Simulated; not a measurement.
# F₂HOSn radical: single points with varied inputs, part 2 of 2

Gaussian basis; the settings change from run to run. The steps go on from the part before.

## (7) BHLYP/def2-SVPD

Options: density fitting with def2-universal-jkfit, D3(BJ) dispersion, the search for lower states set to off.

Contents of in.yaml:

```yaml
crystal:
  periodic: [false, false, false]
  atoms:
    - {symbol: O, position_ang: [-0.379185, -0.578586, 1.803903]}
    - {symbol: Sn, position_ang: [0.125346, -0.008276, -0.011289]}
    - {symbol: F, position_ang: [-0.809954, 1.602930, -0.367552]}
    - {symbol: F, position_ang: [-0.674349, -1.231975, -1.219873]}
    - {symbol: H, position_ang: [1.788142, 0.142308, -0.246590]}
basis:
  gaussian: {orbitals: def2-SVPD, fitting: {mean_field: def2-universal-jkfit}}
magnetization: {spin_polarized: true, initial_magnetization: 1}
hamiltonian: {xc: {name: BHLYP}, dispersion: d3bj}
scf: {lower_state_search: off}
output: {forces: true}
```

The run is started by

```sh
> dft run in.yaml --threads 4 --pin off --events-out ev --progress --plain --max-ram 10444MiB
```

The log of the run:

```text
Functional definition: BHLYP
  name "BHLYP"
  cite "Becke, J. Chem. Phys. 98, 1372 (1993) doi:10.1063/1.464304"
  cite "Becke, Phys. Rev. A 38, 3098 (1988) doi:10.1103/PhysRevA.38.3098"
  cite "Lee, Yang & Parr, Phys. Rev. B 37, 785 (1988) doi:10.1103/PhysRevB.37.785"
  parameter a = 0.5
  exchange = (1 - a)*b88_x + a*exact_x
  correlation = lyp_c
these checks for a lower state are left out or cut short: stability, starts, cluster_reference, orbital_swaps, neighbouring_geometries, increment
467 factors; integrals over basis functions are off by at most 3.5e-1 eV
mean field evaluation 1: about -13305.5976 eV, gradient 4.8e1 eV
mean field evaluation 2: about -13276.0227 eV, gradient 9.5e1 eV
mean field evaluation 4: about -13316.6724 eV, gradient 1.0e1 eV
mean field evaluation 8: about -13317.2933 eV, gradient 3.8e-1 eV
mean field evaluation 16: about -13317.3060 eV, gradient 1.9e-3 eV
mean field -13317.30599948 eV, -489.4019686868 hartree, gradient 8.7e-6 eV, S^2 0.754966; 0 other end points of the search recorded, 0 dependent functions left out
the calculation of the forces begins
reference -13317.30617601 eV, -489.4019751740 hartree; 25, 24 occupied and 84, 85 virtual orbitals, 467 factors
Total energy: -13317.41892709 eV, -489.4061186999 hartree
Atom 0 at    -0.379185    -0.578586     1.803903 Å, force    -0.121439    -0.135803     0.432829 eV/Å
Atom 1 at     0.125346    -0.008276    -0.011289 Å, force     0.682640     0.050872    -0.059758 eV/Å
Atom 2 at    -0.809954     1.602930    -0.367552 Å, force    -0.249632     0.425169    -0.084842 eV/Å
Atom 3 at    -0.674349    -1.231975    -1.219873 Å, force    -0.213480    -0.328286    -0.311829 eV/Å
Atom 4 at     1.788142     0.142308    -0.246590 Å, force    -0.098089    -0.011952     0.023600 eV/Å
Dipole moment:     0.704381     0.024217     0.031822 e Å
Checks for a lower state left out: stability, starts, cluster_reference, orbital_swaps, neighbouring_geometries, increment
```

Run time: 2.4 s. Hardware: 4 threads of Arm Neoverse N1, shared host.

Largest force 0.687 eV/Å, dipole 3.39 D, ⟨S²⟩ 0.755.

## (8) PBE-QIDH/def2-SVP

Options: relativity set to none.

in.yaml, as its differences from that of step 7:

```diff
@@ -9,6 +9,4 @@
 basis:
-  gaussian: {orbitals: def2-SVPD, fitting: {mean_field: def2-universal-jkfit}}
+  gaussian: {orbitals: def2-SVP}
 magnetization: {spin_polarized: true, initial_magnetization: 1}
-hamiltonian: {xc: {name: BHLYP}, dispersion: d3bj}
-scf: {lower_state_search: off}
-output: {forces: true}
+hamiltonian: {xc: {name: PBE-QIDH}, pseudopotentials: {relativity: none}}
```

Launched as before.

The log of the run:

```text
Functional definition: PBE-QIDH
  name "PBE-QIDH"
  cite "Brémond, Sancho-García, Pérez-Jiménez & Adamo, J. Chem. Phys. 141, 031101 (2014) doi:10.1063/1.4890314"
  cite "Perdew, Burke & Ernzerhof, Phys. Rev. Lett. 77, 3865 (1996) doi:10.1103/PhysRevLett.77.3865"
  parameter a = 3^(-1/3)
  parameter c = 1/3
  exchange = (1 - a)*pbe_x + a*exact_x
  correlation = (1 - c)*pbe_c + c*(mp2_os + mp2_ss)
771 factors; integrals over basis functions are off by at most 3.9e-4 eV
mean field evaluation 1: about -13289.9333 eV, gradient 3.8e1 eV
mean field evaluation 2: about -13290.0020 eV, gradient 3.8e1 eV
mean field evaluation 4: about -13297.1942 eV, gradient 3.6e0 eV
mean field evaluation 8: about -13297.4691 eV, gradient 8.6e-1 eV
mean field evaluation 16: about -13297.5495 eV, gradient 1.2e-2 eV
mean field evaluation 32: about -13297.5495 eV, gradient 1.2e-4 eV
mean field -13297.54951243 eV, -488.6759311792 hartree, gradient 3.0e-6 eV, S^2 0.755564; 2 other end points of the search recorded, 0 dependent functions left out
7 core orbitals not correlated: weight in the atoms' cores, before any rotation towards them, 1.000 or more for the frozen orbitals, at most 0.000 for the correlated occupied ones
reference -13297.54952320 eV, -488.6759315749 hartree; 18, 17 occupied and 48, 49 virtual orbitals, 771 factors
second order -19.12942257 eV of doubles, -0.00000000 eV of singles
Total energy: -13303.92599739 eV, -488.9102626793 hartree
```

It took 5.5 s on 4 threads of Arm Neoverse N1, shared host.

⟨S²⟩ 0.756.

## (9) B97/x2c-TZVPPall

in.yaml, as its differences from that of step 8:

```diff
@@ -9,4 +9,5 @@
 basis:
-  gaussian: {orbitals: def2-SVP}
+  gaussian: {orbitals: x2c-TZVPPall}
 magnetization: {spin_polarized: true, initial_magnetization: 1}
-hamiltonian: {xc: {name: PBE-QIDH}, pseudopotentials: {relativity: none}}
+hamiltonian: {xc: {name: B97}}
+output: {forces: true}
```

The command is unchanged.

The log of the run:

```text
Functional definition: B97
  name "B97"
  cite "Becke, J. Chem. Phys. 107, 8554 (1997) doi:10.1063/1.475007"
  parameter cx = 0.1943
  parameter cx0 = 0.8094
  parameter cx1 = 0.5073
  parameter cx2 = 0.7481
  parameter css0 = 0.1737
  parameter css1 = 2.3487
  parameter css2 = -2.4868
  parameter cos0 = 0.9454
  parameter cos1 = 0.7471
  parameter cos2 = -4.5961
  exchange = spin_sum(e_x_unif_s*poly(b97_u_x, cx0, cx1, cx2)) + cx*exact_x
  correlation = spin_sum(e_c_pw_same_spin*poly(b97_u_same, css0, css1, css2))
      + integral(e_c_pw_opposite_spin*poly(b97_u_opposite, cos0, cos1, cos2))
1163 factors; their error is unknown
mean field evaluation 1: about -175564.5041 eV, gradient 5.2e1 eV
mean field evaluation 2: about -175481.6957 eV, gradient 1.4e2 eV
mean field evaluation 4: about -175573.3832 eV, gradient 2.0e1 eV
mean field evaluation 8: about -175574.9349 eV, gradient 2.8e-1 eV
mean field evaluation 16: about -175575.2826 eV, gradient 8.3e-3 eV
mean field evaluation 32: about -175575.2826 eV, gradient 1.2e-5 eV
mean field -175575.28263498 eV, -6452.2726276345 hartree, gradient 5.1e-8 eV, S^2 0.754749; 4 other end points of the search recorded, 0 dependent functions left out
the calculation of the forces begins
reference -175575.28265366 eV, -6452.2726283209 hartree; 39, 38 occupied and 128, 129 virtual orbitals, 1163 factors
Total energy: -175575.28265366 eV, -6452.2726283209 hartree
Relativity: scalar
Atom 0 at    -0.379185    -0.578586     1.803903 Å, force    -0.079642    -0.102662     0.329357 eV/Å
Atom 1 at     0.125346    -0.008276    -0.011289 Å, force     0.343504    -0.000693     0.057487 eV/Å
Atom 2 at    -0.809954     1.602930    -0.367552 Å, force    -0.208713     0.372866    -0.086999 eV/Å
Atom 3 at    -0.674349    -1.231975    -1.219873 Å, force    -0.177381    -0.280080    -0.283774 eV/Å
Atom 4 at     1.788142     0.142308    -0.246590 Å, force     0.122233     0.010569    -0.016071 eV/Å
Dipole moment:     0.629063     0.021143     0.030013 e Å
```

Run time: 60 s. Hardware: 4 threads of Arm Neoverse N1, shared host; peak memory 1 GiB.

Largest force 0.436 eV/Å, dipole 3.03 D, ⟨S²⟩ 0.755.

## (10) PBEsol/ANO-RCC-VTZP

This run has a grid of angular degree 23, D4 dispersion.

in.yaml, as its differences from that of step 9:

```diff
@@ -9,5 +9,5 @@
 basis:
-  gaussian: {orbitals: x2c-TZVPPall}
+  gaussian: {orbitals: ANO-RCC-VTZP, final_grid: {core_spheres: 8, valence_spheres: 7, degree: 23}}
 magnetization: {spin_polarized: true, initial_magnetization: 1}
-hamiltonian: {xc: {name: B97}}
+hamiltonian: {xc: {name: PBEsol}, dispersion: d4}
 output: {forces: true}
```

Launched as before.

The log of the run:

```text
Functional definition: PBEsol
  name "PBEsol"
  cite "Perdew et al., Phys. Rev. Lett. 100, 136406 (2008) doi:10.1103/PhysRevLett.100.136406"
  cite "Perdew, Burke & Ernzerhof, Phys. Rev. Lett. 77, 3865 (1996) doi:10.1103/PhysRevLett.77.3865"
  parent pbesol
  exchange = pbesol_x
  correlation = pbesol_c
1343 factors; their error is unknown
mean field evaluation 1: about -175449.2650 eV, gradient 5.2e1 eV
mean field evaluation 2: about -175297.5693 eV, gradient 1.6e2 eV
mean field evaluation 4: about -175457.8124 eV, gradient 1.7e1 eV
mean field evaluation 8: about -175458.8250 eV, gradient 1.2e0 eV
mean field evaluation 16: about -175458.8032 eV, gradient 1.0e-3 eV
mean field evaluation 32: about -175458.8032 eV, gradient 1.5e-5 eV
mean field evaluation 64: about -175458.7485 eV, gradient 9.1e-2 eV
mean field -175458.80318700 eV, -6447.9920868739 hartree, gradient 1.5e-7 eV, S^2 0.754082; 6 other end points of the search recorded, 0 dependent functions left out
the calculation of the forces begins
reference -175458.80328606 eV, -6447.9920905142 hartree; 39, 38 occupied and 133, 134 virtual orbitals, 1343 factors
Total energy: -175458.83042195 eV, -6447.9930877397 hartree
Relativity: scalar
Atom 0 at    -0.379185    -0.578586     1.803903 Å, force    -0.027432    -0.046232     0.150071 eV/Å
Atom 1 at     0.125346    -0.008276    -0.011289 Å, force     0.147170    -0.063465     0.234898 eV/Å
Atom 2 at    -0.809954     1.602930    -0.367552 Å, force    -0.178719     0.306371    -0.093988 eV/Å
Atom 3 at    -0.674349    -1.231975    -1.219873 Å, force    -0.153542    -0.218411    -0.252220 eV/Å
Atom 4 at     1.788142     0.142308    -0.246590 Å, force     0.212523     0.021737    -0.038761 eV/Å
Dipole moment:     0.639442     0.024745     0.019688 e Å
```

It took 21 s on 4 threads of Arm Neoverse N1, shared host; peak memory 0.59 GiB.

Largest force 0.367 eV/Å, dipole 3.08 D, ⟨S²⟩ 0.754.

## (11) The runs in one table

```tsv
level	charge	multiplicity	geometry	functions	energy (eV)	time
r2SCAN0/def2-TZVPP	0	2	shaken	157	-13328.043	27 s
MP2/def2-SVPD	0	4	relaxed	109	-13276.404	4.7 s
CAM-B3LYP/ANO-RCC-VTZP	0	2	relaxed, point charge	172	-175585.679	3 min
B2PLYP/def2-SVP	1	1	relaxed	73	-13293.985	5.5 s
PBEsol/def2-TZVPP	0	2	relaxed	157	-13294.979	14 s
BHLYP/def2-SVPD	0	2	relaxed	109	-13317.419	2.4 s
PBE-QIDH/def2-SVP	0	2	relaxed	73	-13303.926	5.5 s
B97/x2c-TZVPPall	0	2	relaxed	167	-175575.283	60 s
PBEsol/ANO-RCC-VTZP	0	2	relaxed	172	-175458.830	21 s
```

## (12) Summary of results

This closing draws on all 2 parts.

| quantity | value |
| --- | --- |
| runs | 9 |
| quickest | BHLYP/def2-SVPD, 2.4 s |
| slowest | CAM-B3LYP/ANO-RCC-VTZP, 3 min |
| spread of total energies, same state and geometry | 162280.3 eV |
| dipole, same state and geometry | 2.99 to 3.39 D |

Run time spans a factor of 77, from BHLYP/def2-SVPD to CAM-B3LYP/ANO-RCC-VTZP. The jobs differ in tasks and options as well as level. Total energies at one charge and spin differ by 162280 eV between levels, so only differences within one level mean anything. Some of these runs are scalar-relativistic and others not, which shifts the totals of all-electron atoms past neon by several eV an atom and more; core potentials, where a basis has them, take the core out of the total altogether. At the PBE0-D4/def2-TZVP geometry and in the same state, the sound runs without point charges leave forces up to 0.69 eV/Å (BHLYP/def2-SVPD). At that geometry and state the dipole changes by 13 % between the lowest and highest value.
